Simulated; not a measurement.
# In3Se: which structure is lowest, part 4 of 4

Aim: relax 2 candidate structures of In3Se by the same steps and rank them by energy.

DFT r2SCAN, scalar-relativistic, plane waves, PAW. Earlier steps stand in the parts before.

## 8. Relaxing cell and atoms (candidate B)

input.yaml

```yaml
crystal:
  lattice:
    - [5.6001808825, 0.0, 0.0]
    - [-2.8000904412, 4.84989891, 0.0]
    - [0.0, 0.0, 5.4930222353]
  atoms:
    - { symbol: In, position: [0.0, 0.0, 0.5] }
    - { symbol: In, position: [0.3333333333, 0.6666666667, 0.0] }
    - { symbol: In, position: [0.6666666667, 0.3333333333, 0.0] }
    - { symbol: Se, position: [0.0, 0.0, 0.0] }
basis:
  ecutwfc: 500
kpoints:
  mp_grid: { grid: [12, 12, 8] }
hamiltonian:
  xc: r2scan
scf:
  occupations: { method: gaussian, width: 0.1 }
output:
  forces: true
  stress: true
  eigenvalues: true
relax:
  adjacent_minimum: "off"
  f_tol: 0.01
  max_steps: 80
  cell: { stress_tol: 0.05 }
```

On the command line:

```
dft run input.yaml --threads 1 --pin off --max-ram 3072MiB --backend cpu --events-out ev --progress --plain --runs-dir out
```

Log:

```text
Warning: RAYON_NUM_THREADS=1 ignored (pool sized by the plan → 1); use --threads N
Engine: dft, aarch64-unknown-linux-gnu
Pseudopotentials: kind: paw
Pseudopotential: In, paw, valence charge 13, recommended cutoff 500 eV (meta_gga), In.paw
Pseudopotential: Se, paw, valence charge 16, recommended cutoff 500 eV (meta_gga), Se.paw
Functional definition: r2SCAN
  parameter k0 = 0.174
  parameter k1 = 0.065
  parameter a1 = 4.9479
  exchange = r2scan_x(k0 = k0, k1 = k1, a1 = a1)
  correlation = r2scan_c
Crystal: 4 atoms, lattice volume = 149.192 Å³
Basis set: ecut = 500 eV, 3807 PW (Γ), exchange–correlation on 180×180×180 points (64 copies of the dense FFT grid, shifted against one another)
Bands: 33, of which v1, the nominal top of the filled ones, is band 28 counted from 1 (27 counted from 0)
Symmetry: 24 space group operations
Space group: P6/mmm (ITA 191), of the structure as read, at distance tolerance 5.3e-5 Å
k-points: 95 of 1152
Non-local potential: In, projectors of the file, l = 0: 2, l = 1: 2, l = 2: 2, l = 3: 2
Non-local potential: Se, projectors of the file, l = 0: 2, l = 1: 2, l = 2: 3, l = 3: 1
PAW form: soft (Blöchl's): semilocal exchange-correlation on the pseudo side does not see the compensation charge
PAW frozen core: In, regenerated for the run's functional (the file was generated under x = pbe(κ = 0.804, μ = 0.2195149727645171), c = pbe(β = 0.06672455060314922))
PAW frozen core: Se, regenerated for the run's functional (the file was generated under x = pbe(κ = 0.804, μ = 0.2195149727645171), c = pbe(β = 0.06672455060314922))
PAW one-centre angular grid: In, 590 points (default); XC on 289 of its mesh's 2783 points in the sphere
PAW one-centre angular grid: Se, 590 points (default); XC on 160 Gauss nodes
Initial density: superposition of atomic densities (neutral atoms: chi_scale 0, normalization atom), corrected by the library's trained network
Initial wavefunctions: pseudopotential atomic-orbital guess
Functional: x = r2scan, c = r2scan; τ floored in thin density (d = 2e-4 eV/Å³)
SCF iter   1: F=—  HF=-22312.632183 eV  |F-HF|=—  |Δ(HF+E_count)|=         —  Δρ=7.44e-3  dr2=1.78e-1  dr2_τ=5.75e-3  ethr=1.77e-3  ⟨swp⟩=6.4  Hψ=13361  notcnv=0
preconditioner: auto → LDOS  [metal: Δε(μ)=0.037 eV  Ē_g=14.040 eV  σ=0.100 eV  W_gap=0.20  n_scr=28 (ndim 8)  ℏωp=20.4 eV  f_vac=0.091  D(μ)=2.26/eV (n_scr^D=8)  β→1.0]
SCF iter   2: F=—  HF=-22312.624617 eV  |F-HF|=—  |Δ(HF+E_count)|=   7.57e-3  Δρ=4.06e-3  dr2=2.59e-2  dr2_τ=1.93e-3  ethr=3.24e-4  ⟨swp⟩=2.1  Hψ=6480  notcnv=0  defer=78
SCF iter   3: F=—  HF=-22312.616521 eV  |F-HF|=—  |Δ(HF+E_count)|=   8.10e-3  Δρ=1.99e-3  dr2=1.16e-2  dr2_τ=3.67e-5  ethr=4.71e-5  ⟨swp⟩=2.0  Hψ=5738  notcnv=0  defer=78
SCF iter   4: F=—  HF=-22312.614127 eV  |F-HF|=—  |Δ(HF+E_count)|=   2.39e-3  Δρ=6.89e-4  dr2=1.81e-3  dr2_τ=1.03e-5  ethr=2.12e-5  ⟨swp⟩=2.0  Hψ=5313  notcnv=0  defer=78
SCF iter   5: F=—  HF=-22312.613752 eV  |F-HF|=—  |Δ(HF+E_count)|=   3.75e-4  Δρ=2.69e-4  dr2=3.10e-4  dr2_τ=1.23e-6  ethr=3.29e-6  ⟨swp⟩=2.3  Hψ=5654  notcnv=0  defer=78
SCF iter   6: F=—  HF=-22312.613675 eV  |F-HF|=—  |Δ(HF+E_count)|=   7.66e-5  Δρ=1.04e-4  dr2=4.62e-5  dr2_τ=5.26e-7  ethr=5.63e-7  ⟨swp⟩=2.0  Hψ=5674  notcnv=0  defer=78
SCF iter   7: F=—  HF=-22312.613683 eV  |F-HF|=—  |Δ(HF+E_count)|=   7.31e-6  Δρ=2.71e-5  dr2=2.71e-6  dr2_τ=8.93e-8  ethr=8.40e-8  ⟨swp⟩=2.0  Hψ=5719  notcnv=0  defer=78
SCF iter   8: F=—  HF=-22312.613683 eV  |F-HF|=—  |Δ(HF+E_count)|=   1.42e-7  Δρ=8.94e-6  dr2=2.39e-7  dr2_τ=4.44e-9  ethr=4.92e-9  ⟨swp⟩=2.9  Hψ=5159  notcnv=0  defer=78
SCF iter   9: F=-22312.613683 eV  HF=-22312.613683 eV  |F-HF|=7.39e-9  |Δ(HF+E_count)|=   1.05e-7  Δρ=2.86e-6  dr2=1.36e-8  dr2_τ=1.23e-10  ethr=1.82e-10  ⟨swp⟩=8.9  Hψ=13517  notcnv=0
SCF 1 converged in 9 iterations: F = -22312.613683 eV  dr2 = 1.36e-8
relax step   1: F+E_penalty+E_count = -22312.61368272 eV  Δ(F+E_penalty+E_count) = +0.000e0 eV  max|allowed force component| = 1.850e-16 eV/Å  Δτ_max = 0.0000 Å  P = +0.168 GPa  Ω = 149.192 Å³  (9 SCF iters, dr2 threshold 1.00e-7 eV, accepted)
Crystal: 4 atoms, lattice volume = 150.028 Å³
Initial density: handed on by an earlier stage of this run
Initial wavefunctions: those handed on with the density
iter 1 solved again at ethr=3.62e-6 eV; its pass at ethr=3.10e-3 eV (dr2=1.99e-3 eV) is discarded
SCF iter   1: F=—  HF=-22312.613093 eV  |F-HF|=—  |Δ(HF+E_count)|=         —  Δρ=6.29e-4  dr2=1.92e-3  dr2_τ=4.61e-4  ethr=3.62e-6  ⟨swp⟩=2.0  Hψ=14669  notcnv=0
preconditioner: auto → LDOS  [metal: Δε(μ)=0.017 eV  Ē_g=13.933 eV  σ=0.100 eV  W_gap=0.10  n_scr=28 (ndim 8)  ℏωp=20.3 eV  f_vac=0.093  D(μ)=3.11/eV (n_scr^D=20)  β→1.0]
SCF iter   2: F=—  HF=-22312.614532 eV  |F-HF|=—  |Δ(HF+E_count)|=   1.44e-3  Δρ=2.13e-4  dr2=8.40e-5  dr2_τ=1.94e-5  ethr=3.50e-6  ⟨swp⟩=2.0  Hψ=3719  notcnv=0
SCF iter   3: F=—  HF=-22312.614546 eV  |F-HF|=—  |Δ(HF+E_count)|=   1.35e-5  Δρ=8.36e-5  dr2=2.59e-5  dr2_τ=2.53e-7  ethr=1.53e-7  ⟨swp⟩=2.0  Hψ=5197  notcnv=0
SCF iter   4: F=—  HF=-22312.614541 eV  |F-HF|=—  |Δ(HF+E_count)|=   4.44e-6  Δρ=2.78e-5  dr2=3.17e-6  dr2_τ=1.51e-8  ethr=4.71e-8  ⟨swp⟩=2.1  Hψ=5497  notcnv=0
SCF iter   5: F=—  HF=-22312.614541 eV  |F-HF|=—  |Δ(HF+E_count)|=   9.80e-8  Δρ=9.91e-6  dr2=5.61e-7  dr2_τ=3.74e-9  ethr=5.77e-9  ⟨swp⟩=2.1  Hψ=5447  notcnv=0
SCF iter   6: F=-22312.614541 eV  HF=-22312.614541 eV  |F-HF|=4.98e-9  |Δ(HF+E_count)|=   9.31e-9  Δρ=1.81e-6  dr2=9.07e-9  dr2_τ=9.56e-11  ethr=3.52e-10  ⟨swp⟩=6.0  Hψ=11484  notcnv=0
SCF 2 converged in 6 iterations: F = -22312.614541 eV  dr2 = 9.07e-9
relax step   2: F+E_penalty+E_count = -22312.61454109 eV  Δ(F+E_penalty+E_count) = -8.584e-4 eV  max|allowed force component| = 1.388e-16 eV/Å  Δτ_max = 0.0000 Å  P = +0.096 GPa  Ω = 150.028 Å³  energy of the carried Pulay correction = -6.504e-5 eV  (6 SCF iters, dr2 threshold 1.93e-7 eV, accepted)
Crystal: 4 atoms, lattice volume = 153.212 Å³
Basis set: ecut = 500 eV, 3843 PW (Γ), exchange–correlation on 180×180×180 points (64 copies of the dense FFT grid, shifted against one another)
iter 1 solved again at ethr=5.92e-5 eV; its pass at ethr=3.10e-3 eV (dr2=3.26e-2 eV) is discarded
SCF iter   1: F=—  HF=-22312.592189 eV  |F-HF|=—  |Δ(HF+E_count)|=         —  Δρ=2.61e-3  dr2=3.25e-2  dr2_τ=8.83e-3  ethr=5.92e-5  ⟨swp⟩=1.0  Hψ=15560  notcnv=0
preconditioner: auto → LDOS  [metal: Δε(μ)=0.007 eV  Ē_g=13.893 eV  σ=0.100 eV  W_gap=0.04  n_scr=28 (ndim 8)  ℏωp=20.1 eV  f_vac=0.101  D(μ)=1.93/eV (n_scr^D=8)  β→1.0]
SCF iter   2: F=—  HF=-22312.618518 eV  |F-HF|=—  |Δ(HF+E_count)|=   2.63e-2  Δρ=1.37e-3  dr2=6.12e-3  dr2_τ=5.11e-4  ethr=5.91e-5  ⟨swp⟩=2.0  Hψ=4361  notcnv=0
SCF iter   3: F=—  HF=-22312.617592 eV  |F-HF|=—  |Δ(HF+E_count)|=   9.26e-4  Δρ=3.00e-4  dr2=3.82e-4  dr2_τ=4.82e-6  ethr=1.11e-5  ⟨swp⟩=2.8  Hψ=5579  notcnv=0
SCF iter   4: F=—  HF=-22312.617562 eV  |F-HF|=—  |Δ(HF+E_count)|=   2.96e-5  Δρ=1.57e-4  dr2=6.10e-5  dr2_τ=4.36e-7  ethr=6.95e-7  ⟨swp⟩=2.0  Hψ=5730  notcnv=0
SCF iter   5: F=—  HF=-22312.617584 eV  |F-HF|=—  |Δ(HF+E_count)|=   2.18e-5  Δρ=6.17e-5  dr2=1.26e-5  dr2_τ=1.07e-7  ethr=1.11e-7  ⟨swp⟩=2.0  Hψ=5759  notcnv=0
SCF iter   6: F=—  HF=-22312.617583 eV  |F-HF|=—  |Δ(HF+E_count)|=   1.61e-6  Δρ=2.13e-5  dr2=2.11e-6  dr2_τ=1.02e-8  ethr=2.29e-8  ⟨swp⟩=2.0  Hψ=5759  notcnv=0
SCF iter   7: F=—  HF=-22312.617582 eV  |F-HF|=—  |Δ(HF+E_count)|=   5.25e-7  Δρ=1.32e-5  dr2=2.13e-7  dr2_τ=3.29e-9  ethr=3.84e-9  ⟨swp⟩=2.0  Hψ=5555  notcnv=0
SCF iter   8: F=-22312.617582 eV  HF=-22312.617582 eV  |F-HF|=1.42e-8  |Δ(HF+E_count)|=   3.22e-8  Δρ=2.25e-6  dr2=1.01e-8  dr2_τ=2.48e-10  ethr=2.77e-10  ⟨swp⟩=4.6  Hψ=11179  notcnv=0
SCF 3 converged in 8 iterations: F = -22312.617582 eV  dr2 = 1.01e-8
relax step   3: F+E_penalty+E_count = -22312.61758202 eV  Δ(F+E_penalty+E_count) = -3.041e-3 eV  max|allowed force component| = 1.156e-16 eV/Å  Δτ_max = 0.0000 Å  P = -0.072 GPa  Ω = 153.212 Å³  energy of the carried Pulay correction = -3.083e-4 eV  (8 SCF iters, dr2 threshold 1.53e-7 eV, accepted)
[... 13 lines left out ...]
relax step   4: F+E_penalty+E_count = -22312.60875581 eV  Δ(F+E_penalty+E_count) = +8.826e-3 eV  max|allowed force component| = 1.503e-16 eV/Å  Δτ_max = 0.0000 Å  P = -0.584 GPa  Ω = 159.140 Å³  energy of the carried Pulay correction = -7.461e-4 eV  (8 SCF iters, dr2 threshold 9.45e-8 eV, rejected (line search))
[... 15 lines left out ...]
relax step   5: F+E_penalty+E_count = -22312.61939313 eV  Δ(F+E_penalty+E_count) = -1.811e-3 eV  max|allowed force component| = 1.480e-16 eV/Å  Δτ_max = 0.0000 Å  P = -0.038 GPa  Ω = 153.708 Å³  energy of the carried Pulay correction = -3.449e-4 eV  (10 SCF iters, accepted)
[... 12 lines left out ...]
relax step   6: F+E_penalty+E_count = -22312.61847501 eV  Δ(F+E_penalty+E_count) = +9.181e-4 eV  max|allowed force component| = 2.776e-17 eV/Å  Δτ_max = 0.0000 Å  P = -0.129 GPa  Ω = 155.504 Å³  energy of the carried Pulay correction = -4.768e-4 eV  (7 SCF iters, dr2 threshold 6.71e-8 eV, rejected (line search))
[... 15 lines left out ...]
relax step   7: F+E_penalty+E_count = -22312.62103750 eV  Δ(F+E_penalty+E_count) = -1.644e-3 eV  max|allowed force component| = 2.405e-16 eV/Å  Δτ_max = 0.0000 Å  P = +0.021 GPa  Ω = 154.001 Å³  energy of the carried Pulay correction = -3.656e-4 eV  (10 SCF iters, accepted)
[... 11 lines left out ...]
relax step   8: F+E_penalty+E_count = -22312.62103261 eV  Δ(F+E_penalty+E_count) = +4.892e-6 eV  max|allowed force component| = 1.619e-16 eV/Å  Δτ_max = 0.0000 Å  P = -0.005 GPa  Ω = 154.457 Å³  energy of the carried Pulay correction = -3.992e-4 eV  (6 SCF iters, dr2 threshold 1.94e-8 eV, accepted)
[... 9 lines left out ...]
relax step   9: F+E_penalty+E_count = -22312.62117503 eV  Δ(F+E_penalty+E_count) = -1.424e-4 eV  max|allowed force component| = 2.914e-16 eV/Å  Δτ_max = 0.0000 Å  P = +0.002 GPa  Ω = 154.317 Å³  energy of the carried Pulay correction = -3.891e-4 eV  (5 SCF iters, dr2 threshold 1.76e-8 eV, accepted)
Initial wavefunctions: pseudopotential atomic-orbital guess (no wavefunctions were taken with the density)
iter 1 solved again at ethr=2.62e-7 eV; its pass at ethr=3.10e-3 eV (dr2=1.44e-4 eV) is discarded
SCF iter   1: F=—  HF=-22312.621500 eV  |F-HF|=—  |Δ(HF+E_count)|=         —  Δρ=1.04e-4  dr2=6.88e-7  dr2_τ=2.82e-6  ethr=2.62e-7  ⟨swp⟩=3.4  Hψ=21197  notcnv=0
preconditioner: auto → LDOS  [metal: Δε(μ)=0.019 eV  Ē_g=13.863 eV  σ=0.100 eV  W_gap=0.10  n_scr=28 (ndim 8)  ℏωp=20.1 eV  f_vac=0.117  D(μ)=1.57/eV (n_scr^D=8)  β→1.0]
SCF iter   2: F=—  HF=-22312.621752 eV  |F-HF|=—  |Δ(HF+E_count)|=   2.52e-4  Δρ=8.02e-6  dr2=6.92e-8  dr2_τ=1.56e-9  ethr=1.25e-9  ⟨swp⟩=2.0  Hψ=5775  notcnv=0
SCF iter   3: F=—  HF=-22312.621752 eV  |F-HF|=—  |Δ(HF+E_count)|=   2.27e-8  Δρ=4.10e-6  dr2=1.88e-8  dr2_τ=5.69e-10  ethr=1.26e-10  ⟨swp⟩=2.0  Hψ=5771  notcnv=0
SCF iter   4: F=—  HF=-22312.621752 eV  |F-HF|=—  |Δ(HF+E_count)|=   8.39e-9  Δρ=1.16e-6  dr2=1.48e-9  dr2_τ=4.21e-11  ethr=3.42e-11  ⟨swp⟩=2.0  Hψ=5747  notcnv=0
SCF iter   5: F=—  HF=-22312.621752 eV  |F-HF|=—  |Δ(HF+E_count)|=   1.14e-9  Δρ=2.58e-7  dr2=1.45e-10  dr2_τ=6.04e-12  ethr=2.70e-12  ⟨swp⟩=2.0  Hψ=5296  notcnv=0
SCF iter   6: F=-22312.621752 eV  HF=-22312.621752 eV  |F-HF|=3.64e-12  |Δ(HF+E_count)|=  7.28e-11  Δρ=5.97e-8  dr2=7.02e-12  dr2_τ=1.12e-13  ethr=1.00e-12  ⟨swp⟩=5.0  Hψ=11403  notcnv=0
SCF 10 converged in 6 iterations: F = -22312.621752 eV  dr2 = 7.02e-12
relax step  10: F+E_penalty+E_count = -22312.62175156 eV  Δ(F+E_penalty+E_count) = -5.765e-4 eV  max|allowed force component| = 2.220e-16 eV/Å  Δτ_max = 0.0000 Å  P = +0.006 GPa  Ω = 154.317 Å³  stress off target by 1.22e-2 GPa  SCF on the basis re-selected at this cell (its energy is not comparable with the rows above)  (6 SCF iters)
basis re-selected at this cell: Δ(F+E_penalty+E_count) = -5.765e-4 eV, ΔP = +0.005 GPa vs the last step (what re-selecting the basis moved, of the pressure what is left beyond the Pulay correction that the steps carried, after the strain that the cell walked since its last selection, with what the two solves' SCF thresholds leave and, on support functions, any second-order correction that the steps lacked; it is no measure of the basis error at this ecutwfc). This SCF's stress stands 1.22e-2 GPa from its target on what of the cell is left free (relax.cell.stress_tol is 5.00e-2 GPa) and its largest allowed force component is 2.22e-16 eV/Å (relax.f_tol is 1.00e-2 eV/Å): within both
SCF converged after 6 iterations
Free energy (F): -22312.621752 eV
Harris-Foulkes:  -22312.621752 eV  (|F-HF|=3.64e-12)
Internal energy: -22312.613909 eV  (E = F + TS)
E sigma→0 (E₀):  -22312.617830 eV
Entropy (-TS):   -0.007843 eV (-1.961 meV/atom)
Fermi energy:    5.429491 eV
--- Per-component energies (eV) ---
  E_band       = -715.018419
  E_kinetic    = 835.626654
  E_local      = -7607.203629  (includes V_loc(G=0)·N_el)
  E_nonlocal   = 503.475929
  E_hartree    = 3328.840048
  E_xc         = -701.764566
  E_vxc        = -426.589911  (∫ρ·V_xc dr)
  E_paw        = -14462.495028  (= ΣΔE_a)
  E_vpaw       = -706.342864  (= ΣTr[D̂ρ^β])
  E_aug_tail   = -0.000186  (compensation charges beyond the density's cutoff)
  E_vtau       = 28.335521  (kinetic-family band-sum trace: ∫τ·v_τ [+ j·A + Jᵃ·Aᵃ] dr)
  E_ewald      = -4210.225000
  E_core_change = 1.131867  (= ΣΔE_core)
  E_smearing   = -0.007843  (= −TS)
  E_closure    = -0.000000  (closes the sum)
  Σ components = -22312.621752   (vs F -22312.621752, Δ=0.00e0)
--- Forces (eV/Å), atoms counted from 1 ---
  atom   1  In     0.00000000     0.00000000     0.00000000
  atom   2  In    -0.00000000    -0.00000000     0.00000000
  atom   3  In     0.00000000     0.00000000     0.00000000
  atom   4  Se     0.00000000     0.00000000     0.00000000
  max |Σ_I F_I| component: 8.33e-17 eV/Å
--- Stress (GPa, compression-positive) ---
        0.003348       0.000000       0.000000
        0.000000       0.003348      -0.000000
        0.000000      -0.000000       0.012243
  P = ⅓ Tr σ = 0.0063 GPa (0.063 kbar)
--- Band table (eV; the first three rows and the last of 95) ---
  k-point 0: bands = ["-43.0140", "-43.0030", "-43.0030", "-42.9844", "-42.9844", "-10.0787", "-9.9721", "-9.9721", "-9.9438", "-9.9438", "-9.8647", "-9.8647", "-9.8431", "-9.8431", "-9.8137", "-9.8132", "-9.7481", "-9.7481", "-9.6719", "-9.6719", "-7.8236", "-0.5930", "1.2994", "1.5038", "2.2166", "2.2166", "3.6565", "5.2430", "5.2430", "6.5346", "8.3100", "8.3100", "9.6950"]
  k-point 1: bands = ["-43.0140", "-43.0030", "-43.0030", "-42.9844", "-42.9844", "-10.0720", "-9.9721", "-9.9721", "-9.9441", "-9.9441", "-9.8653", "-9.8653", "-9.8427", "-9.8427", "-9.8131", "-9.8017", "-9.7478", "-9.7478", "-9.6721", "-9.6721", "-7.8450", "-0.5941", "0.5179", "2.2403", "2.2403", "2.5073", "3.6723", "5.2579", "5.2579", "6.3837", "8.1151", "8.1151", "9.5098"]
  k-point 2: bands = ["-43.0140", "-43.0030", "-43.0030", "-42.9844", "-42.9844", "-10.0575", "-9.9721", "-9.9721", "-9.9449", "-9.9449", "-9.8667", "-9.8667", "-9.8418", "-9.8418", "-9.8127", "-9.7690", "-9.7471", "-9.7471", "-9.6726", "-9.6726", "-7.8987", "-0.6101", "-0.0967", "2.2995", "2.2995", "3.7115", "3.7730", "5.2949", "5.2949", "6.0918", "7.7198", "7.7198", "9.1349"]
  k-point 94: bands = ["-43.0140", "-43.0030", "-43.0030", "-42.9844", "-42.9844", "-10.1350", "-10.0003", "-10.0003", "-9.9612", "-9.8938", "-9.8938", "-9.8265", "-9.8174", "-9.8174", "-9.7468", "-9.7468", "-9.7271", "-9.7118", "-9.6780", "-9.6780", "-7.8434", "-0.5736", "-0.5736", "-0.4128", "4.4331", "4.4331", "4.7222", "4.7222", "5.4237", "6.0691", "8.8045", "9.3646", "9.3646"]
--- Relaxed structure (9 steps of the walk, 7 accepted, 1 SCFs on fresh bases) ---
  F+E_penalty+E_count = -22312.62175156 eV   max|allowed force component| = 2.220e-16 eV/Å   (the final SCF, on the basis selected at the relaxed cell)
  cell:  # Å, volume = 154.3175 Å³
    - [5.581072826534513, -2.876900197360447e-11, 0.0]
    - [-2.7905364132423416, 4.833350848164295, 0.0]
    - [0.0, 0.0, 5.720699764403422]
  atoms:
    - { symbol: In, position: [-1.7325816539285733e-34, -2.1468609872173906e-34, 0.5] }
    - { symbol: In, position: [0.3333333333333333, 0.6666666666666669, 0.0] }
    - { symbol: In, position: [0.6666666666666669, 0.33333333333333337, 0.0] }
    - { symbol: Se, position: [-6.948843533436272e-35, 6.163435204079149e-35, 0.0] }
```

It took 11 min on 1 thread of Arm Neoverse V1, shared host; peak memory 1 GiB.

Step by step:

| step | energy from step 1 (eV/cell) | largest force component (eV/Å) | pressure (GPa) | volume (Å³) |
| --- | --- | --- | --- | --- |
| 1 | 0.0000 | 0.0000 | 0.17 | 149.19 |
| 2 | -0.0009 | 0.0000 | 0.10 | 150.03 |
| 3 | -0.0039 | 0.0000 | -0.07 | 153.21 |
| 4 | 0.0049 | 0.0000 | -0.58 | 159.14 |
| 5 | -0.0057 | 0.0000 | -0.04 | 153.71 |
| 6 | -0.0048 | 0.0000 | -0.13 | 155.50 |
| 7 | -0.0074 | 0.0000 | 0.02 | 154.00 |
| 8 | -0.0073 | 0.0000 | 0.00 | 154.46 |
| 9 | -0.0075 | 0.0000 | 0.00 | 154.32 |
| 10 | -0.0081 | 0.0000 | 0.01 | 154.32 |

Step 1 is the start. Step 10 repeats the geometry before it on a plane-wave basis chosen anew for that cell, so its energy need not be comparable with the rows above. Steps 4, 6 were tried and not accepted.

|  | before | after | change |
| --- | --- | --- | --- |
| a (Å) | 5.600 | 5.581 | -0.3 % |
| b (Å) | 5.600 | 5.581 | -0.3 % |
| c (Å) | 5.493 | 5.721 | +4.1 % |
| volume (Å³/atom) | 37.30 | 38.58 | +3.4 % |
| shortest distance (Å) | 2.747 | 2.860 | +4.1 % |
| space group (0.01 Å) | P6/mmm | P6/mmm | same |

The run keeps the 24 symmetry operations of the start, so it could not have lowered the symmetry.

## 9. Changing settings: starting moments, spin_polarized true

input.yaml

```yaml
crystal:
  lattice:
    - [5.5810728265, 0.0, 0.0]
    - [-2.7905364132, 4.8333508482, 0.0]
    - [0.0, 0.0, 5.7206997644]
  atoms:
    - { symbol: In, position: [0.0, 0.0, 0.5], spin: 0.2 }
    - { symbol: In, position: [0.3333333333, 0.6666666667, 0.0], spin: 0.2 }
    - { symbol: In, position: [0.6666666667, 0.3333333333, 0.0], spin: 0.2 }
    - { symbol: Se, position: [0.0, 0.0, 0.0], spin: 0.2 }
basis:
  ecutwfc: 500
kpoints:
  mp_grid: { grid: [12, 12, 8] }
hamiltonian:
  xc: r2scan
scf:
  occupations: { method: gaussian, width: 0.1 }
output:
  forces: true
  eigenvalues: true
  stress: true
magnetization:
  spin_polarized: true
```

On the command line:

```
dft run input.yaml --threads 1 --pin off --max-ram 3072MiB --backend cpu --events-out ev --progress --plain --runs-dir out
```

Log, cut to the lines that bear on the results:

```text
Warning: RAYON_NUM_THREADS=1 ignored (pool sized by the plan → 1); use --threads N
[...]
[... 4 set-up lines as earlier in the session ...]
[...]
Crystal: 4 atoms, lattice volume = 154.317 Å³
Basis set: ecut = 500 eV, 3891 PW (Γ), exchange–correlation on 180×180×180 points (64 copies of the dense FFT grid, shifted against one another)
[...]
WARN: the starting moments were not kept: the SCF closed with an absolute magnetisation of 2.0e-5 μB, where they sum to 0.8 μB in size (4 sites). That is at most 0.1 of that sum. Measured as dr2_m measures the in/out step, that magnetisation stands 1.9e-11 eV from none, at or under the [...]
Free energy (F): -22312.621752 eV
[...]
E sigma→0 (E₀):  -22312.617830 eV
Entropy (-TS):   -0.007843 eV (-1.961 meV/atom)
Fermi energy:    5.429490 eV
[...]
--- Forces (eV/Å), atoms counted from 1 ---
  atom   1  In     0.00000000     0.00000000     0.00000000
  atom   2  In     0.00000000    -0.00000000     0.00000000
  atom   3  In    -0.00000000     0.00000000     0.00000000
  atom   4  Se    -0.00000000     0.00000000     0.00000000
[...]
--- Stress (GPa, compression-positive) ---
        0.003342       0.000000       0.000000
        0.000000       0.003342       0.000000
        0.000000       0.000000       0.012254
  P = ⅓ Tr σ = 0.0063 GPa (0.063 kbar)
--- Band table (eV; the first three rows and the last of 190) ---
[...]
```

Run time: 4.2 min. Hardware: 1 thread of Arm Neoverse V1, shared host; peak memory 1.3 GiB.

| run | ending | energy change | pressure (GPa) | gap (eV) | force (eV/Å) | cycles | time |
| --- | --- | --- | --- | --- | --- | --- | --- |
| step 8 | converged | 0 | 0.0 | 0.00 | 0.00 | - | 11 min |
| variant | converged | 0.0 meV/atom | 0.0 | 0.00 | 0.00 | 19 | 4.2 min |

With the changed spin polarisation the energy stays within 0.5 meV/atom: no moment survives, so both runs end on the same non-magnetic state.

## 10. Ranking

What follows sums up all 4 parts.

Formation energies count from the elements, computed with the same settings in runs not shown here.

Rows marked E are candidates relaxed earlier by the same steps.

```
candidate                                                             start  space group at the end  atoms  volume (Å³/atom)  energy above the lowest (meV/atom)  gap on the mesh (eV)  formation energy (eV/atom)
       E1  structure listed in a database for this formula (Pm-3m, No. 221)                   Pm-3m      4             26.68                                 0.0                  0.00                      -0.118
        A                                         A15 type (Pm-3n, No. 223)                   Pm-3n      8             27.18                                73.0                  0.00                      -0.045
       E2                            anti-BiF3 (D0_3) type (Fm-3m, No. 225)                   Fm-3m      4             26.39                               112.7                  0.00                      -0.005
        B                                       Li3N type (P6/mmm, No. 191)                  P6/mmm      4             38.58                               358.9                  0.00                      +0.241
```

**Reading.** The lowest is E1, in Pm-3m; A follows 73 meV/atom higher. The ranking holds among these candidates alone. With -0.12 eV/atom the lowest lies under the elements, which doesn't yet make it stable against other compounds of them. Spin polarisation is off in the runs that give these values; a magnetic solution could lie lower.
